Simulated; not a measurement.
**In3Cu: which structure is lowest**

2 trial structures of In3Cu are relaxed, then compared.

Computed with an electronic-structure code (DFT PBE, scalar-relativistic, plane waves, PAW, unless a step's input says otherwise).

## 1. The structure to begin with

The structure is hexagonal, space group P6_3/mmc (No. 194). Conventional cell: a = 7.048 Å, b = 7.048 Å, c = 4.429 Å, α = 90.00°, β = 90.00°, γ = 120.00°. In (site symmetry mm2) has 2 Cu at 2.90 Å and 6 In at 3.12 to 3.23 Å as nearest neighbours. Cu (site symmetry -6m2) is surrounded by 6 In at 2.90 Å.

Structure file:

```xyz
8
Lattice="7.0476 0.0000 0.0000 -3.5238 6.1034 0.0000 0.0000 0.0000 4.4288" Properties=species:S:1:pos:R:3 pbc="T T T"
In    1.9081    1.1016    3.3216
In    5.1395    1.1016    3.3216
In    3.5238    3.9001    3.3216
In    1.6157    5.0018    1.1072
In   -1.6157    5.0018    1.1072
In    0.0000    2.2033    1.1072
Cu    3.5238    2.0345    1.1072
Cu    0.0000    4.0689    3.3216
```

This is candidate A: structure listed in a database for this formula (P6_3/mmc, No. 194).

## 2. A first look at the start (candidate A)

input.yaml

```yaml
crystal:
  lattice:
    - [7.0476179029, 0.0, 0.0]
    - [-3.5238089515, 6.1034161401, 0.0]
    - [0.0, 0.0, 4.42876]
  atoms:
    - { symbol: In, position: [0.360994, 0.180497, 0.75] }
    - { symbol: In, position: [0.819503, 0.180497, 0.75] }
    - { symbol: In, position: [0.819503, 0.639006, 0.75] }
    - { symbol: In, position: [0.639006, 0.819503, 0.25] }
    - { symbol: In, position: [0.180497, 0.819503, 0.25] }
    - { symbol: In, position: [0.180497, 0.360994, 0.25] }
    - { symbol: Cu, position: [0.66666667, 0.33333333, 0.25] }
    - { symbol: Cu, position: [0.33333333, 0.66666667, 0.75] }
basis:
  ecutwfc: 420
kpoints:
  mp_grid: { grid: [3, 3, 4] }
hamiltonian:
  xc: pbe
scf:
  occupations: { method: gaussian, width: 0.1 }
  lower_state_search: "off"
output:
  forces: true
  stress: true
  eigenvalues: true
```

Started as:

```bash
dft run input.yaml --threads 1 --pin off --max-ram 2560MiB --backend cpu --events-out ev --progress --plain --runs-dir out
```

Output, cut to the lines that bear on the results:

```text
Warning: RAYON_NUM_THREADS=1 ignored (pool sized by the plan → 1); use --threads N
[...]
Pseudopotentials: kind: paw
Pseudopotential: In, paw, valence charge 13, recommended cutoff 420 eV (normal), In.paw
Pseudopotential: Cu, paw, valence charge 19, recommended cutoff 420 eV (normal), Cu.paw
Functional definition: PBE
[...]
Crystal: 8 atoms, lattice volume = 190.501 Å³
Basis set: ecut = 420 eV, 3681 PW (Γ), exchange–correlation on 96×96×60 points (8 copies of the dense FFT grid, shifted against one another)
Bands: 70, of which v1, the nominal top of the filled ones, is band 58 counted from 1 (57 counted from 0)
Symmetry: 24 space group operations
Space group: P63/mmc (ITA 194), of the structure as read, at distance tolerance 5.8e-5 Å
[...]
Entropy (-TS):   -0.018048 eV (-2.256 meV/atom)
Fermi energy:    10.087937 eV
[...]
--- Forces (eV/Å), atoms counted from 1 ---
  atom   1  In    -0.00215371    -0.00124345     0.00000000
  atom   2  In     0.00215371    -0.00124345     0.00000000
  atom   3  In    -0.00000000     0.00248690     0.00000000
  atom   4  In     0.00215371     0.00124345     0.00000000
  atom   5  In    -0.00215371     0.00124345     0.00000000
  atom   6  In     0.00000000    -0.00248690     0.00000000
  atom   7  Cu    -0.00000000     0.00000000     0.00000000
  atom   8  Cu     0.00000000    -0.00000000     0.00000000
[...]
--- Stress (GPa, compression-positive) ---
       -0.283491      -0.000000       0.000000
       -0.000000      -0.283491       0.000000
        0.000000       0.000000      -0.487664
  P = ⅓ Tr σ = -0.3515 GPa (-3.515 kbar)
--- Band table (eV; the first three rows and the last of 9) ---
[...]
```

Wall time 9.3 s (1 thread of Arm Neoverse V1, shared host); peak memory 0.46 GiB.

Read-out: pressure -0.4 GPa, largest force 0.00 eV/Å, gap on this mesh none (metal). The gap decides the next run's mesh: 6×6×8 points.

[end of part 1 of 3]
